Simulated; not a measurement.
# AlGaH+ (triplet): one geometry, many settings

Aim: run AlGaH+ (triplet) at one geometry under a spread of methods and options, and see what each costs and gives.

The runs use an electronic-structure code, Gaussian basis; the settings change from run to run.

15 further runs of the same task are left out: 5 that didn't finish, 10 set aside as unsound or not needed.

## 1. What is computed

The geometry is a PBE0/def2-TZVP stationary point (not a proven minimum) of the parent state, kept for this charge and spin. No spin-orbit coupling is included. The filled d shell of Ga may be among the frozen orbitals whatever the setting's name suggests; the logs give the count.

3 atoms, charge 1, spin multiplicity 3.

Atoms are counted from 1 here; the program's logs count them from 0.

Bond lengths: Al1–Ga2 2.344 Å, Al1–H3 1.582 Å. Angles: Ga2–Al1–H3 180.0°.

As a file:

```
Al    0.0000    0.0000    0.2539
Ga    0.0000    0.0000   -2.0897
H     0.0000    0.0000    1.8358
```

## 2. MP2 on ROHF/6-31G

in.yaml

```yaml
crystal:
  periodic: [false, false, false]
  atoms:
    - {symbol: Al, position_ang: [0.000000, 0.000000, 0.253900]}
    - {symbol: Ga, position_ang: [0.000000, 0.000000, -2.089700]}
    - {symbol: H, position_ang: [0.000000, 0.000000, 1.835800]}
basis:
  gaussian: {orbitals: 6-31G}
total_charge: 1
magnetization: {spin_polarized: false, initial_magnetization: 2}
correlation: {method: mp2, electrons: outside_noble_gas}
scf: {lower_state_search: light}
```

The run is started by

```console
$ dft run in.yaml --threads 1 --pin off --events-out ev --progress --plain --max-ram 2393MiB
```

The log of the run:

```text
Functional definition: HF
  name "HF"
  cite "Fock, Z. Phys. 61, 126 (1930) doi:10.1007/BF01340294"
  parent pbe
  exchange = exact_x
  correlation = 0
420 factors; integrals over basis functions are off by at most 1.4e-4 eV
mean field evaluation 1: about -58914.2151 eV, gradient 5.6e0 eV
mean field evaluation 2: about -58914.2389 eV, gradient 5.6e0 eV
mean field evaluation 4: about -58914.9341 eV, gradient 1.6e0 eV
mean field evaluation 8: about -58915.0286 eV, gradient 5.2e-1 eV
mean field evaluation 16: about -58915.0474 eV, gradient 1.8e-6 eV
mean field evaluation 32: about -58915.0474 eV, gradient 3.7e-3 eV
mean field -58915.04739315 eV, -2165.0880576447 hartree, gradient 2.6e-6 eV, S^2 2.000000; 3 other end points of the search recorded, 0 dependent functions left out
mean field evaluation 64: about -58915.1144 eV, gradient 1.6e-1 eV
19 core orbitals not correlated: weight in the atoms' cores, before any rotation towards them, 0.998 or more for the frozen orbitals, at most 0.001 for the correlated occupied ones
reference -58915.04739315 eV, -2165.0880576447 hartree; 4, 2 occupied and 21, 23 virtual orbitals, 420 factors
second order -1.08865151 eV of doubles, -0.02742077 eV of singles
Total energy: -58916.16346543 eV, -2165.1290725445 hartree
```

Run time: 0.93 s. Hardware: 1 thread of Arm Neoverse V2, shared host.

## 3. MRCISD+Q(2,7)/STO-3G

Edit in.yaml of step 2 so:

```diff
@@ -7,6 +7,5 @@
 basis:
-  gaussian: {orbitals: 6-31G}
+  gaussian: {orbitals: STO-3G}
 total_charge: 1
 magnetization: {spin_polarized: false, initial_magnetization: 2}
-correlation: {method: mp2, electrons: outside_noble_gas}
-scf: {lower_state_search: light}
+correlation: {method: fic_mrcisd_q, electrons: all, active_space: {window: {electrons: 2, orbitals: 7}}}
```

The command is unchanged.

The log of the run:

```text
Functional definition: HF
  name "HF"
  cite "Fock, Z. Phys. 61, 126 (1930) doi:10.1007/BF01340294"
  parent pbe
  exchange = exact_x
  correlation = 0
275 factors; integrals over basis functions are off by at most 1.3e-4 eV
mean field evaluation 1: about -58236.9199 eV, gradient 9.5e0 eV
mean field evaluation 2: about -58236.9198 eV, gradient 9.5e0 eV
mean field evaluation 4: about -58240.5787 eV, gradient 8.8e0 eV
mean field evaluation 8: about -58242.7267 eV, gradient 5.8e0 eV
mean field evaluation 16: about -58243.0612 eV, gradient 2.2e-6 eV
mean field evaluation 32: about -58243.0517 eV, gradient 9.3e-4 eV
mean field evaluation 64: about -58242.8937 eV, gradient 2.3e-1 eV
mean field evaluation 96: about -58243.0346 eV, gradient 3.4e-1 eV
mean field evaluation 128: about -58243.0327 eV, gradient 8.2e-1 eV
mean field evaluation 160: about -58240.5875 eV, gradient 2.2e0 eV
mean field evaluation 192: about -58239.3567 eV, gradient 1.0e1 eV
mean field -58243.06115002 eV, -2140.3930186983 hartree, gradient 2.2e-6 eV, S^2 2.000000; 21 other end points of the search recorded, 0 dependent functions left out
reference -58243.06115002 eV, -2140.3930186983 hartree; 23, 21 occupied and 5, 7 virtual orbitals, 275 factors
state -58243.06116957 eV, -2140.3930194170 hartree
contracted CI cycle   1: correlation 0.00000000 eV, 0.0000000000 hartree, residual 9.42e0 eV
contracted CI cycle   2: correlation -1.61027473 eV, -0.0591765049 hartree, residual 3.70e0 eV
contracted CI cycle   3: correlation -1.80062874 eV, -0.0661718857 hartree, residual 1.03e0 eV
contracted CI cycle   4: correlation -1.82542194 eV, -0.0670830190 hartree, residual 4.32e-1 eV
contracted CI cycle   5: correlation -1.83144521 eV, -0.0673043701 hartree, residual 2.43e-1 eV
contracted CI cycle   6: correlation -1.83340257 eV, -0.0673763017 hartree, residual 2.00e-1 eV
contracted CI cycle   7: correlation -1.83487498 eV, -0.0674304116 hartree, residual 1.66e-1 eV
contracted CI cycle   8: correlation -1.83587481 eV, -0.0674671547 hartree, residual 1.56e-1 eV
contracted CI cycle   9: correlation -1.83646066 eV, -0.0674886845 hartree, residual 1.37e-1 eV
contracted CI cycle  10: correlation -1.83680615 eV, -0.0675013809 hartree, residual 9.20e-2 eV
contracted CI cycle  11: correlation -1.83696542 eV, -0.0675072342 hartree, residual 5.19e-2 eV
contracted CI cycle  12: correlation -1.83700575 eV, -0.0675087162 hartree, residual 2.69e-2 eV
contracted CI cycle  13: correlation -1.83702709 eV, -0.0675095005 hartree, residual 2.61e-2 eV
contracted CI cycle  14: correlation -1.83704333 eV, -0.0675100970 hartree, residual 2.26e-2 eV
contracted CI cycle  15: correlation -1.83705543 eV, -0.0675105419 hartree, residual 1.92e-2 eV
contracted CI cycle  16: correlation -1.83706199 eV, -0.0675107829 hartree, residual 1.25e-2 eV
contracted CI cycle  17: correlation -1.83706546 eV, -0.0675109106 hartree, residual 8.88e-3 eV
contracted CI cycle  18: correlation -1.83706814 eV, -0.0675110089 hartree, residual 9.42e-3 eV
contracted CI cycle  19: correlation -1.83707050 eV, -0.0675110958 hartree, residual 6.19e-3 eV
contracted CI cycle  20: correlation -1.83707123 eV, -0.0675111227 hartree, residual 3.70e-3 eV
contracted CI cycle  21: correlation -1.83707157 eV, -0.0675111351 hartree, residual 3.46e-3 eV
contracted CI cycle  22: correlation -1.83707186 eV, -0.0675111458 hartree, residual 3.14e-3 eV
contracted CI cycle  23: correlation -1.83707209 eV, -0.0675111542 hartree, residual 2.23e-3 eV
state -58243.06116957 eV, -2140.3930194170 hartree; corrected -58245.05166584 eV, -2140.4661688056 hartree
the orbitals are reached from a further start. From the first start the search ends at -58243.06116954 eV, -2140.3930194158 hartree
Total energy: -58245.05166584 eV, -2140.4661688056 hartree
```

Wall time 3.3 s (1 thread of Arm Neoverse V2, shared host).

From the report: 24 determinants; active occupations 1.00, 1.00, 0.00, 0.00, 0.00, 0.00, 0.00.

## 4. CISDT/6-31G

in.yaml

```yaml
crystal:
  periodic: [false, false, false]
  atoms:
    - {symbol: Al, position_ang: [0.000000, 0.000000, 0.253900]}
    - {symbol: Ga, position_ang: [0.000000, 0.000000, -2.089700]}
    - {symbol: H, position_ang: [0.000000, 0.000000, 1.835800]}
basis:
  gaussian: {orbitals: 6-31G}
total_charge: 1
magnetization: {spin_polarized: false, initial_magnetization: 2}
correlation: {active_space: {ras: {orbitals: [2, 2, 21], electrons: 6, max_holes: 3, max_particles: 3}, fixed_orbitals: true}}
```

Same command.

The log of the run:

```text
Functional definition: HF
  name "HF"
  cite "Fock, Z. Phys. 61, 126 (1930) doi:10.1007/BF01340294"
  parent pbe
  exchange = exact_x
  correlation = 0
420 factors; integrals over basis functions are off by at most 1.4e-4 eV
mean field evaluation 1: about -58914.2151 eV, gradient 5.6e0 eV
mean field evaluation 2: about -58914.2389 eV, gradient 5.6e0 eV
mean field evaluation 4: about -58914.9341 eV, gradient 1.6e0 eV
mean field evaluation 8: about -58915.0286 eV, gradient 5.2e-1 eV
mean field evaluation 16: about -58915.0474 eV, gradient 1.8e-6 eV
mean field evaluation 32: about -58915.0474 eV, gradient 3.7e-3 eV
mean field -58915.04739315 eV, -2165.0880576447 hartree, gradient 2.6e-6 eV, S^2 2.000000; 3 other end points of the search recorded, 0 dependent functions left out
reference -58915.04739315 eV, -2165.0880576447 hartree; 23, 21 occupied and 21, 23 virtual orbitals, 420 factors
state -58916.76322989 eV, -2165.1511134821 hartree
Total energy: -58916.76322989 eV, -2165.1511134821 hartree
```

Run time: 1.5 s. Hardware: 1 thread of Arm Neoverse V2, shared host.

From the report: 61,258 determinants.

## 5. CISD/STO-3G

in.yaml

```yaml
crystal:
  periodic: [false, false, false]
  atoms:
    - {symbol: Al, position_ang: [0.000000, 0.000000, 0.253900]}
    - {symbol: Ga, position_ang: [0.000000, 0.000000, -2.089700]}
    - {symbol: H, position_ang: [0.000000, 0.000000, 1.835800]}
basis:
  gaussian: {orbitals: STO-3G}
total_charge: 1
magnetization: {spin_polarized: false, initial_magnetization: 2}
correlation: {active_space: {ras: {orbitals: [7, 2, 5], electrons: 16, max_holes: 2, max_particles: 2}, fixed_orbitals: true}}
output: {forces: true}
```

The command is unchanged.

The log of the run:

```text
Functional definition: HF
  name "HF"
  cite "Fock, Z. Phys. 61, 126 (1930) doi:10.1007/BF01340294"
  parent pbe
  exchange = exact_x
  correlation = 0
275 factors; integrals over basis functions are off by at most 1.3e-4 eV
mean field evaluation 1: about -58236.9199 eV, gradient 9.5e0 eV
mean field evaluation 2: about -58236.9198 eV, gradient 9.5e0 eV
mean field evaluation 4: about -58240.5787 eV, gradient 8.8e0 eV
mean field evaluation 8: about -58242.7267 eV, gradient 5.8e0 eV
mean field evaluation 16: about -58243.0612 eV, gradient 2.2e-6 eV
mean field evaluation 32: about -58243.0517 eV, gradient 9.3e-4 eV
mean field evaluation 64: about -58242.8937 eV, gradient 2.3e-1 eV
mean field evaluation 96: about -58243.0346 eV, gradient 3.4e-1 eV
mean field evaluation 128: about -58243.0327 eV, gradient 8.2e-1 eV
mean field evaluation 160: about -58240.5875 eV, gradient 2.2e0 eV
mean field evaluation 192: about -58239.3567 eV, gradient 1.0e1 eV
mean field -58243.06115002 eV, -2140.3930186983 hartree, gradient 2.2e-6 eV, S^2 2.000000; 21 other end points of the search recorded, 0 dependent functions left out
reference -58243.06115002 eV, -2140.3930186983 hartree; 23, 21 occupied and 5, 7 virtual orbitals, 275 factors
state -58244.68297839 eV, -2140.4526197918 hartree
the calculation of the forces begins
Total energy: -58244.68297839 eV, -2140.4526197918 hartree
Atom 0 at     0.000000     0.000000     0.253900 Å, force    -0.000000    -0.000000     4.322019 eV/Å
Atom 1 at     0.000000     0.000000    -2.089700 Å, force     0.000000     0.000000    -2.904763 eV/Å
Atom 2 at     0.000000     0.000000     1.835800 Å, force     0.000000    -0.000000    -1.417256 eV/Å
Dipole moment:    -0.000000    -0.000000     1.274200 e Å
```

Wall time 2.2 s (1 thread of Arm Neoverse V2, shared host).

From the report: 2,886 determinants.

## 6. CCSD(T) on ROHF/6-31G

in.yaml

```yaml
crystal:
  periodic: [false, false, false]
  atoms:
    - {symbol: Al, position_ang: [0.000000, 0.000000, 0.253900]}
    - {symbol: Ga, position_ang: [0.000000, 0.000000, -2.089700]}
    - {symbol: H, position_ang: [0.000000, 0.000000, 1.835800]}
basis:
  gaussian: {orbitals: 6-31G}
total_charge: 1
magnetization: {spin_polarized: false, initial_magnetization: 2}
correlation: {method: ccsd_t, electrons: outside_noble_gas, diis_vectors: 1}
accuracy: high
output: {forces: true}
```

Same command.

The log of the run:

```text
Functional definition: HF
  name "HF"
  cite "Fock, Z. Phys. 61, 126 (1930) doi:10.1007/BF01340294"
  parent pbe
  exchange = exact_x
  correlation = 0
735 factors; integrals over basis functions are off by at most 1.2e-8 eV
mean field evaluation 1: about -58914.1864 eV, gradient 5.6e0 eV
mean field evaluation 2: about -58914.2340 eV, gradient 5.7e0 eV
mean field evaluation 4: about -58914.9333 eV, gradient 1.6e0 eV
mean field evaluation 8: about -58915.0285 eV, gradient 5.2e-1 eV
mean field evaluation 16: about -58915.0475 eV, gradient 1.3e-6 eV
mean field evaluation 32: about -58915.0475 eV, gradient 4.9e-3 eV
mean field evaluation 64: about -58915.0475 eV, gradient 9.0e-4 eV
mean field evaluation 96: about -58911.7920 eV, gradient 6.9e-1 eV
mean field evaluation 128: about -58915.0475 eV, gradient 2.3e-4 eV
mean field evaluation 160: about -58911.6030 eV, gradient 2.9e0 eV
mean field evaluation 192: about -58912.7836 eV, gradient 5.5e-4 eV
mean field -58915.04750363 eV, -2165.0880617048 hartree, gradient 3.8e-8 eV, S^2 2.000000; 4 other end points of the search recorded, 0 dependent functions left out
determinant -58915.04750363 eV, -2165.0880617048 hartree, with singles and doubles -58916.71705147 eV, -2165.1494164562 hartree
determinant -58912.78359532 eV, -2165.0048646089 hartree, with singles and doubles -58914.83228700 eV, -2165.0801526397 hartree
determinant -58911.78875580 eV, -2164.9683049309 hartree, with singles and doubles -58913.79987715 eV, -2165.0422122775 hartree
19 core orbitals not correlated: weight in the atoms' cores, before any rotation towards them, 0.998 or more for the frozen orbitals, at most 0.001 for the correlated occupied ones
reference -58915.04750363 eV, -2165.0880617048 hartree; 4, 2 occupied and 21, 23 virtual orbitals, 735 factors
second order -1.08868071 eV of doubles, -0.02742176 eV of singles
cycle   1  -1.67139064 eV  change   -6.5e-2 eV  update   2.0e-2
cycle   2  -1.67995711 eV  change   -8.6e-3 eV  update   7.2e-3
cycle   3  -1.68439187 eV  change   -4.4e-3 eV  update   2.7e-3
cycle   4  -1.68728774 eV  change   -2.9e-3 eV  update   1.5e-3
cycle   5  -1.68855911 eV  change   -1.3e-3 eV  update   7.0e-4
cycle   6  -1.68882084 eV  change   -2.6e-4 eV  update   2.6e-4
cycle   7  -1.68882115 eV  change   -3.0e-7 eV  update   1.1e-4
cycle   8  -1.68878780 eV  change    3.3e-5 eV  update   5.4e-5
cycle   9  -1.68875794 eV  change    3.0e-5 eV  update   3.2e-5
cycle  10  -1.68873526 eV  change    2.3e-5 eV  update   2.0e-5
cycle  11  -1.68872198 eV  change    1.3e-5 eV  update   1.1e-5
cycle  12  -1.68871579 eV  change    6.2e-6 eV  update   6.1e-6
cycle  13  -1.68871349 eV  change    2.3e-6 eV  update   3.3e-6
cycle  14  -1.68871255 eV  change    9.4e-7 eV  update   1.9e-6
cycle  15  -1.68871222 eV  change    3.3e-7 eV  update   1.2e-6
cycle  16  -1.68871227 eV  change   -4.9e-8 eV  update   6.9e-7
cycle  17  -1.68871243 eV  change   -1.6e-7 eV  update   4.2e-7
cycle  18  -1.68871260 eV  change   -1.7e-7 eV  update   2.5e-7
cycle  19  -1.68871284 eV  change   -2.3e-7 eV  update   1.6e-7
cycle  20  -1.68871295 eV  change   -1.2e-7 eV  update   1.1e-7
cycle  21  -1.68871300 eV  change   -5.1e-8 eV  update   6.2e-8
cycle  22  -1.68871300 eV  change    4.6e-9 eV  update   3.4e-8
cycle  23  -1.68871311 eV  change   -1.1e-7 eV  update   7.5e-8
cycle  24  -1.68871315 eV  change   -4.1e-8 eV  update   3.3e-8
cycle  25  -1.68871317 eV  change   -1.7e-8 eV  update   1.5e-8
cycle  26  -1.68871317 eV  change   -3.5e-9 eV  update   6.6e-9
cycle  27  -1.68871317 eV  change   -2.4e-9 eV  update   3.3e-9
cycle  28  -1.68871318 eV  change   -1.1e-9 eV  update   1.5e-9
cycle  29  -1.68871318 eV  change  -6.0e-10 eV  update  7.4e-10
cycle  30  -1.68871318 eV  change  -3.4e-10 eV  update  3.8e-10
perturbative correction -0.03835019 eV, -0.0014093434 hartree
the calculation of the forces begins
Total energy: -58916.77456699 eV, -2165.1515301129 hartree
Atom 0 at     0.000000     0.000000     0.253900 Å, force    -0.000000    -0.000000     1.895340 eV/Å
Atom 1 at     0.000000     0.000000    -2.089700 Å, force    -0.000000     0.000000    -2.240543 eV/Å
Atom 2 at     0.000000     0.000000     1.835800 Å, force     0.000000    -0.000000     0.345203 eV/Å
Dipole moment:     0.000000     0.000000     0.359688 e Å
```

Run time: 3.9 s. Hardware: 1 thread of Arm Neoverse V2, shared host.

From the report: correlation -1.7271 eV; T1 0.041; largest double amplitude 0.09.

## 7. CCSD on UHF/def2-SVPD

in.yaml

```yaml
crystal:
  periodic: [false, false, false]
  atoms:
    - {symbol: Al, position_ang: [0.000000, 0.000000, 0.253900]}
    - {symbol: Ga, position_ang: [0.000000, 0.000000, -2.089700]}
    - {symbol: H, position_ang: [0.000000, 0.000000, 1.835800]}
basis:
  gaussian: {orbitals: def2-SVPD}
total_charge: 1
magnetization: {spin_polarized: true, initial_magnetization: 2}
correlation: {method: ccsd, electrons: outside_noble_gas}
accuracy: high
scf: {lower_state_search: full}
output: {forces: true}
```

Launched as before.

The log of the run:

```text
Functional definition: HF
  name "HF"
  cite "Fock, Z. Phys. 61, 126 (1930) doi:10.1007/BF01340294"
  parent pbe
  exchange = exact_x
  correlation = 0
1144 factors; integrals over basis functions are off by at most 4.7e-9 eV
mean field evaluation 1: about -58914.9804 eV, gradient 6.5e0 eV
mean field evaluation 2: about -58915.0009 eV, gradient 6.5e0 eV
mean field evaluation 4: about -58915.9212 eV, gradient 1.2e0 eV
mean field evaluation 8: about -58915.9857 eV, gradient 2.2e-1 eV
mean field evaluation 16: about -58915.9892 eV, gradient 5.2e-7 eV
mean field evaluation 32: about -58915.9886 eV, gradient 1.9e-1 eV
mean field evaluation 64: about -58912.4899 eV, gradient 4.9e-4 eV
mean field evaluation 96: about -58915.9892 eV, gradient 1.9e-3 eV
mean field evaluation 128: about -58915.6269 eV, gradient 3.1e0 eV
mean field evaluation 160: about -58915.9892 eV, gradient 8.0e-4 eV
mean field evaluation 192: about -58912.5651 eV, gradient 3.7e-3 eV
mean field evaluation 224: about -58915.9890 eV, gradient 3.9e-2 eV
mean field evaluation 256: about -58912.5619 eV, gradient 1.3e0 eV
mean field evaluation 288: about -58912.4721 eV, gradient 1.0e0 eV
mean field evaluation 320: about -58915.9892 eV, gradient 4.0e-3 eV
mean field -58915.98918455 eV, -2165.1226678403 hartree, gradient 1.5e-8 eV, S^2 2.021626; 9 other end points of the search recorded, 0 dependent functions left out
determinant -58915.98918455 eV, -2165.1226678403 hartree, with singles and doubles -58918.54749476 eV, -2165.2166840066 hartree
determinant -58913.84139326 eV, -2165.0437379662 hartree, with singles and doubles -58916.71636731 eV, -2165.1493913140 hartree
determinant -58912.56507907 eV, -2164.9968342849 hartree, with singles and doubles -58915.44447011 eV, -2165.1026499541 hartree
determinant -58912.48988285 eV, -2164.9940708747 hartree, with singles and doubles -58915.19764539 eV, -2165.0935793128 hartree
19 core orbitals not correlated: weight in the atoms' cores, before any rotation towards them, 0.999 or more for the frozen orbitals, at most 0.000 for the correlated occupied ones
reference -58915.98918455 eV, -2165.1226678403 hartree; 4, 2 occupied and 47, 49 virtual orbitals, 1144 factors
second order -1.87979355 eV of doubles, -0.00000000 eV of singles
cycle   1  -2.53701644 eV  change   -8.6e-2 eV  update   1.7e-2
cycle   2  -2.54269471 eV  change   -5.7e-3 eV  update   5.7e-3
cycle   3  -2.54610091 eV  change   -3.4e-3 eV  update   2.3e-3
cycle   4  -2.54761947 eV  change   -1.5e-3 eV  update   1.2e-3
cycle   5  -2.54806437 eV  change   -4.4e-4 eV  update   5.5e-4
cycle   6  -2.54814932 eV  change   -8.5e-5 eV  update   1.9e-4
cycle   7  -2.54815948 eV  change   -1.0e-5 eV  update   6.4e-5
cycle   8  -2.54814880 eV  change    1.1e-5 eV  update   2.3e-5
cycle   9  -2.54814372 eV  change    5.1e-6 eV  update   8.4e-6
cycle  10  -2.54814295 eV  change    7.7e-7 eV  update   3.2e-6
cycle  11  -2.54814335 eV  change   -4.0e-7 eV  update   1.3e-6
cycle  12  -2.54814367 eV  change   -3.2e-7 eV  update   5.0e-7
cycle  13  -2.54814365 eV  change    2.1e-8 eV  update   2.0e-7
cycle  14  -2.54814367 eV  change   -1.8e-8 eV  update   8.7e-8
cycle  15  -2.54814365 eV  change    1.9e-8 eV  update   4.1e-8
cycle  16  -2.54814364 eV  change    6.7e-9 eV  update   2.6e-8
cycle  17  -2.54814361 eV  change    2.9e-8 eV  update   6.1e-8
cycle  18  -2.54814359 eV  change    1.7e-8 eV  update   2.2e-8
cycle  19  -2.54814359 eV  change    6.6e-9 eV  update   7.1e-9
cycle  20  -2.54814359 eV  change    2.3e-9 eV  update   2.9e-9
cycle  21  -2.54814359 eV  change   3.0e-10 eV  update   1.1e-9
cycle  22  -2.54814359 eV  change  -1.9e-10 eV  update  4.1e-10
the calculation of the forces begins
Total energy: -58918.53732813 eV, -2165.2163103899 hartree
Atom 0 at     0.000000     0.000000     0.253900 Å, force    -0.000000    -0.000000     1.912169 eV/Å
Atom 1 at     0.000000     0.000000    -2.089700 Å, force     0.000000     0.000000    -1.674149 eV/Å
Atom 2 at     0.000000     0.000000     1.835800 Å, force     0.000000    -0.000000    -0.238020 eV/Å
Dipole moment:    -0.000000     0.000000     0.412522 e Å
```

It took 19 s on 1 thread of Arm Neoverse V2, shared host; peak memory 0.35 GiB.

From the report: ⟨S²⟩ of the determinant 2.022 (pure triplet: 2.00); correlation -2.5481 eV; T1 0.024; largest double amplitude 0.07.

## 8. The runs in one table

Where basis and cores are those of an earlier FCI/6-31G run (-58916.7955 eV), and the state is the same kind, the miss against it is given.

| level | correlated | functions | energy (eV) | from FCI (meV) | time |
| --- | --- | --- | --- | --- | --- |
| MP2 on ROHF/6-31G | outside noble gas | 44 | -58916.1635 | 632.0 | 0.93 s |
| MRCISD+Q(2,7)/STO-3G | all | 28 | -58245.0517 |  | 3.3 s |
| CISDT/6-31G | outside noble gas | 44 | -58916.7632 | 32.2 | 1.5 s |
| CISD/STO-3G | valence | 28 | -58244.6830 |  | 2.2 s |
| CCSD(T) on ROHF/6-31G | outside noble gas | 44 | -58916.7746 | 20.9 | 3.9 s |
| CCSD on UHF/def2-SVPD | outside noble gas | 70 | -58918.5373 |  | 19 s |

## 9. Summary of results

| quantity | value |
| --- | --- |
| runs | 6 |
| quickest | MP2 on ROHF/6-31G, 0.93 s |
| slowest | CCSD on UHF/def2-SVPD, 19 s |

**Reading.** Total energies in different bases, with other cores or another treatment of relativity can't be set against each other. CCSD on UHF/def2-SVPD took 20 times as long as MP2 on ROHF/6-31G; the jobs differ in more than the method. Among the correlated runs with a miss given, it spans +21 to +632 meV.
